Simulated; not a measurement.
# TlCuCl3 (Pm-3m): band structure from a Python script

Wanted for TlCuCl3 (Pm-3m): a band structure.

All numbers are computed with the Python package of the program. Level of theory: DFT LDA, plane waves, PAW.

### Step 1. The system

The structure is cubic, space group Pm-3m (No. 221). Conventional cell: a = 4.820 Å, b = 4.820 Å, c = 4.820 Å, α = 90.00°, β = 90.00°, γ = 90.00°. Around Tl (site symmetry m-3m) lie 12 Cl at 3.41 Å. Around Cu (site symmetry m-3m) lie 6 Cl at 2.41 Å. Cl (site symmetry 4/mmm) has 2 Cu at 2.41 Å and 4 Tl at 3.41 Å as nearest neighbours.

No structure file is read: the coordinates are typed or built in the script.

### Step 2. The code

The input, bands.py:

```python
"""Bands of TlCuCl3 along a path through the zone."""

import warnings

import dft as az
import matplotlib.pyplot as plt
import numpy as np

warnings.simplefilter("ignore", az.DeckWarning)

crystal = (
    az.Lattice.of([4.82013657, 0.0, 0.0], [0.0, 4.82013657, 0.0], [0.0, 0.0, 4.82013657])
    .atom("Tl", [0.0, 0.0, 0.0])
    .atom("Cu", [0.5, 0.5, 0.5])
    .atom("Cl", [0.0, 0.5, 0.5])
    .atom("Cl", [0.5, 0.0, 0.5])
    .atom("Cl", [0.5, 0.5, 0.0])
)

# high-symmetry points in fractions of the reciprocal vectors
path = [
    ("G", (0.0, 0.0, 0.0)),
    ("X", (0.0, 0.5, 0.0)),
    ("M", (0.5, 0.5, 0.0)),
    ("G", (0.0, 0.0, 0.0)),
    ("R", (0.5, 0.5, 0.5)),
]
job = (
    crystal.calculation()
    .functional("LDA")
    .pseudopotentials("paw")
    .kpoints(5, center="gamma")
    .occupations("Fermi-Dirac", width=0.1)
    .band_structure([point for _, point in path], intervals=4)
    .bader_charges()
    .band_table()
)
def show(event):
    row = event["data"]
    if event["event"] == "scf_iter" and row.get("free_energy_ev") is not None:
        print(f"  iteration {row['iter']:3d}  F = {row['free_energy_ev']:.6f} eV  residual {row['dr2_ev']:.2e}")


outcome = job.session().plan().execute(on_event=show)
r = outcome.report

energy = r["free_energy_ev"]
print("TlCuCl3: {:.6f} eV = {:.6f} Ry = {:.6f} Ha".format(energy, energy / 13.605693, energy / 27.211386))
print("Fermi level {:.4f} eV, {} k-points, {} symmetry operations".format(r["fermi_energy_ev"], r["n_kpoints"], r["n_symmetry_ops"]))

charges = outcome.bader_charges()
for atom in charges.atoms:
    print(f"Bader charge {atom.symbol:2s} {atom.partial_charge_e:+.3f} e")

edges = r.get("band_edges_ev")
if edges:
    print(f"band edges on the mesh: {edges[0]:.3f} and {edges[1]:.3f} eV, gap {edges[1] - edges[0]:.3f} eV")
else:
    print("no band edges reported; Fermi level", round(r["fermi_energy_ev"], 3), "eV")

bands = outcome.band_structure()
fermi = bands.fermi_energy_ev
reciprocal = 2 * np.pi * np.linalg.inv(outcome.lattice.cell_ang).T
steps = np.linalg.norm(np.diff(bands.kpoints_frac @ reciprocal, axis=0), axis=1)
distance = np.concatenate([[0], np.cumsum(steps)])
fig, ax = plt.subplots(figsize=(5, 4))
for channel, colour in zip(bands.channels, ("C0", "C3")):
    ax.plot(distance, channel.eigenvalues_ev - fermi, colour, lw=1)
ax.set_xticks(distance[::4], [label for label, _ in path])
ax.set(ylim=(-6, 6), ylabel="E - E_F (eV)", xlim=(0, distance[-1]))
ax.grid(axis="x")
fig.savefig("bands.png", dpi=100)
first = bands.channels[0].eigenvalues_ev - fermi
near = np.argsort(np.abs(first.mean(axis=0)))[:4]
for band in sorted(near):
    print(f"band {band + 1}: {first[:, band].min():.3f} to {first[:, band].max():.3f} eV")
```

### Step 3. Running it

The run is started by

```sh
$ python bands.py
```

Output:

```text
  iteration   8  F = -20837.887211 eV  residual 3.08e-09
TlCuCl3: -20837.887211 eV = -1531.556475 Ry = -765.778238 Ha
Fermi level 5.1515 eV, 10 k-points, 48 symmetry operations
Bader charge Tl +0.745 e
Bader charge Cu +0.830 e
Bader charge Cl -0.525 e
Bader charge Cl -0.525 e
Bader charge Cl -0.525 e
no band edges reported; Fermi level 5.151 eV
band 24: -1.445 to -0.551 eV
band 25: -1.234 to -0.542 eV
band 26: -1.234 to 0.871 eV
band 27: -1.234 to 0.871 eV
```

Run time: 38 s. Hardware: 1 thread, shared host.

Lines on the test bed's own set-up are left out of the output.

### Step 4. What the engine kept of the run

The report of the run holds:

```csv
item,value
SCF cycles in all,8
k-points solved,10
plane waves,2109
bands,32
valence electrons,53
free energy (eV),-20837.88721
Fermi level (eV),5.151
```

### Step 5. Bands along the path

The run's results hold a band table, bands.tsv.

bands.tsv at the labelled points (eV, zero at the Fermi level; the bands nearest the Fermi level):

| point | band 24 | band 25 | band 26 | band 27 | band 28 | band 29 | band 30 | band 31 |
| --- | --- | --- | --- | --- | --- | --- | --- | --- |
| Γ | -1.45 | -1.23 | -1.23 | -1.23 | 2.51 | 6.63 | 6.63 | 6.63 |
| X | -1.10 | -1.10 | -0.99 | -0.54 | 3.49 | 5.49 | 5.49 | 5.49 |
| M | -0.98 | -0.54 | -0.53 | 0.86 | 4.45 | 5.07 | 5.07 | 7.56 |
| Γ | -1.45 | -1.23 | -1.23 | -1.23 | 2.51 | 6.63 | 6.63 | 6.63 |
| R | -0.55 | -0.55 | 0.87 | 0.87 | 6.33 | 6.33 | 6.33 | 6.55 |

### Step 6. The command-line twin

The engine's input of that run, saved to a file, gives the whole log.

The input, input.yaml:

```yaml
crystal:
  lattice:
    - [4.82013657, 0.0, 0.0]
    - [0.0, 4.82013657, 0.0]
    - [0.0, 0.0, 4.82013657]
  atoms:
    - { symbol: Tl, position: [0.0, 0.0, 0.0] }
    - { symbol: Cu, position: [0.5, 0.5, 0.5] }
    - { symbol: Cl, position: [0.0, 0.5, 0.5] }
    - { symbol: Cl, position: [0.5, 0.0, 0.5] }
    - { symbol: Cl, position: [0.5, 0.5, 0.0] }
kpoints:
  mp_grid: { grid: [5, 5, 5], shift: [0.0, 0.0, 0.0] }
  band_path:
    path:
      - [0.0, 0.0, 0.0]
      - [0.0, 0.5, 0.0]
      - [0.5, 0.5, 0.0]
      - [0.0, 0.0, 0.0]
      - [0.5, 0.5, 0.5]
    npoints: 4
hamiltonian:
  xc: lda
  pseudopotentials: { kind: paw }
scf:
  occupations: { method: fermi_dirac, width: 0.1 }
output:
  bader: true
  eigenvalues: true
```

The run is started by

```sh
$ dft run input.yaml --threads 1 --pin off --max-ram 3072MiB --backend cpu --events-out ev --progress --plain --runs-dir out
```

Output, cut to the lines that bear on the results:

```text
Warning: RAYON_NUM_THREADS=1 ignored (pool sized by the plan → 1); use --threads N
[...]
Pseudopotentials: kind: paw
Pseudopotential: Tl, paw, valence charge 13, recommended cutoff 420 eV (normal), Tl.paw
Pseudopotential: Cu, paw, valence charge 19, recommended cutoff 420 eV (normal), Cu.paw
Pseudopotential: Cl, paw, valence charge 7, recommended cutoff 420 eV (normal), Cl.paw
Functional definition: SPW92
[...]
Crystal: 5 atoms, lattice volume = 111.990 Å³
Basis set: ecut = 420 eV, 2109 PW (Γ)
Bands: 32, of which v1, the nominal top of the filled ones, is band 27 counted from 1 (26 counted from 0)
Symmetry: 48 space group operations
Space group: Pm-3m (ITA 221), of the structure as read, at distance tolerance 4.8e-5 Å
k-points: 10 of 125
[...]
SCF iter   1: F=—  HF=-20837.920361 eV  |F-HF|=—  |Δ(HF+E_count)|=         —  Δρ=9.83e-3  dr2=9.07e-2  ethr=1.77e-3  ⟨swp⟩=6.6  Hψ=1366  notcnv=0
[...]
SCF iter   8: F=-20837.887211 eV  HF=-20837.887211 eV  |F-HF|=2.24e-9  |Δ(HF+E_count)|=   1.98e-8  Δρ=2.05e-6  dr2=3.08e-9  ethr=5.43e-11  ⟨swp⟩=1.0  Hψ=865  notcnv=0
[...]
NSCF: frozen V_eff on 17 k-points
SCF converged after 8 iterations
Free energy (F): -20837.887211 eV
[...]
E sigma→0 (E₀):  -20837.864676 eV
Entropy (-TS):   -0.045071 eV (-9.014 meV/atom)
Fermi energy:    5.151451 eV
[...]
--- Band table (eV; the first three rows and the last of 10) ---
[...]
--- Bader charges: 5 sites ---
  site symbol  charge [e]  shift [e]
     0     Tl      0.7447     0.0000
     1     Cu      0.8303     0.0024
     2     Cl     -0.5250     0.0008
     3     Cl     -0.5250     0.0008
     4     Cl     -0.5250     0.0008
  estimated error of the sums over rays = 1.4e-4 e
```

Run time: 37 s. Hardware: 1 thread of an x86-64 CPU, shared host; peak memory 0.41 GiB.

Script and command line differ by 0.000 meV in the energy.

### Step 7. Outcome

| quantity | value |
| --- | --- |
| free energy | -20837.8872 eV (-4167.5774 eV/atom) |
| Bader charges | Tl +0.74, Cu +0.83, Cl -0.52 e |
| bands on the path | cross the Fermi level |

In words: Bands cross the Fermi level along the path, so it is a metal at this level. Caveats:
- The cell holds an odd number of electrons and is run without spin, so a magnetic state may lie lower.
- For a metal this k-point mesh is coarse: on a finer one energies can move by several to tens of meV an atom and pressures by half a GPa or more, differences at one mesh by less.
- Only differences from the Fermi energy are physical; the zero of the scale is a convention.
- Without a Hubbard U or exact exchange, semilocal functionals often make such 3d compounds metallic or too weakly gapped.
- This cell is a computed structure, which may not be the phase found in nature.
- Levels are Kohn-Sham eigenvalues on this mesh, without spin-orbit coupling.
